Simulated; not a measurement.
This script for a check of PAW against all-electron LAPW of Sr3Mg, space group Fm-3m with the DFT code, driven from Python holds a mistake.

The script, `sr3mg.py`:
```python
'''Checking the PAW result for Sr3Mg with LAPW.'''

import logging
import sys

import dft as az
import numpy as np
import pandas as pd

logging.basicConfig(stream=sys.stdout, format='[%(levelname)s] %(message)s')
log = logging.getLogger('dft_job')
log.setLevel(logging.INFO)


def count_gap(report):
    # lowest empty less highest filled band, counting bands; zero where they overlap
    return max(report.get('gap_by_band_count_ev') or 0.0, 0.0)


def main() -> None:
    structure = (
        az.Lattice.of([0.0, 4.44593, 4.44593], [4.44593, 0.0, 4.44593], [4.44593, 4.44593, 0.0])
        .atom('Sr', [0.5, 0.5, 0.5])
        .atom('Sr', [0.75, 0.75, 0.75])
        .atom('Sr', [0.25, 0.25, 0.25])
        .atom('Mg', [0.0, 0.0, 0.0])
    )

    model = structure.calculation()
    model = model.functional('pbesol')
    model = model.kpoints(5, 5, 5)
    model = model.occupations('cold')
    model = model.basis(80)
    model = model.scf(max_iterations=90)
    model = model.stress()
    model = model.forces()
    model = model.band_table()
    variants = {
        'PAW': model.pseudopotentials('paw'),
        'LAPW': model.pseudopotentials('all_electron', lapw=True),
    }
    # totals differ by the cores that each treatment holds, so compare what does not depend on them
    rows = []
    for label, variant in variants.items():
        report = variant.run(threads=1).report
        levels = np.array(report['eigenvalues_ev'][0]) - report['fermi_energy_ev']
        print(label, 'levels at the first k-point near E_F:', np.round(levels[np.abs(levels) < 5], 3))
        rows.append((label, report['n_electrons'], np.trace(report['stress_gpa']) / 3, count_gap(report)))
    print(pd.DataFrame(rows, columns=['treatment', 'electrons in bands', 'P GPa', 'gap by band count eV']).round(4).to_string(index=False))


if __name__ == '__main__':
    main()
```

```console
$ python sr3mg.py
DeckWarning: basis.ecutwfc = 80 eV is below the records' recommended 420 eV, and the density's cutoff is lower with it unless basis.ecutrho_ratio is high enough to keep the records' density cutoff: compare with a run at a higher cutoff
PAW levels at the first k-point near E_F: [-1.185 -0.117 -0.117 -0.117  0.765  0.765  1.551]
LAPW levels at the first k-point near E_F: [-4.179e+00  4.000e-03  4.000e-03  4.000e-03  1.750e-01  1.750e-01
  1.045e+00  1.045e+00  1.045e+00  1.567e+00  3.661e+00]
treatment  electrons in bands    P GPa  gap by band count eV
      PAW                40.0 -13.7379                   0.0
     LAPW                70.0  -0.7706                   0.0
```
(Warnings from the package without file and line.)

No error stopped it. What is wrong with the input all the same?

The fault: the plane-wave cutoff is far below what the potentials need. Mended:

```diff
--- before
+++ after
@@ -32,3 +32,2 @@
     model = model.occupations('cold')
-    model = model.basis(80)
     model = model.scf(max_iterations=90)
```

After the fix:

```console
$ python sr3mg.py
DeckWarning: basis.ecutwfc = 420 eV, auto-derived from the records' recommended cutoffs: set by Sr (normal level)
PAW levels at the first k-point near E_F: [-4.179e+00  4.000e-03  4.000e-03  4.000e-03  1.750e-01  1.750e-01
  1.045e+00  1.045e+00]
LAPW levels at the first k-point near E_F: [-4.179e+00  4.000e-03  4.000e-03  4.000e-03  1.750e-01  1.750e-01
  1.045e+00  1.045e+00  1.045e+00  1.567e+00  3.661e+00]
treatment  electrons in bands   P GPa  gap by band count eV
      PAW                40.0 -0.7713                   0.0
     LAPW                70.0 -0.7738                   0.0
```
(Warnings from the package without file and line.)

Notes:
- The computed bands are complete only to about 1.0 eV above the Fermi level.
- The mesh is modest for a metal, so energies can be off by several to tens of meV an atom and pressures by half a GPa or more; differences at equal mesh fare better.
- A gap by band count of zero or less means overlapping bands, a metal.
- This cell is a computed structure, which may not be the phase found in nature.
- Gaps and levels are Kohn-Sham values on a finite set of k-points, without spin-orbit coupling.
- Pressure is positive in compression; the treatments may keep other shells as core, so totals and counts of electrons can differ.
- Finished in 13 s on 1 thread of Arm Neoverse V1, with other jobs on the host, peak memory 0.53 GiB.
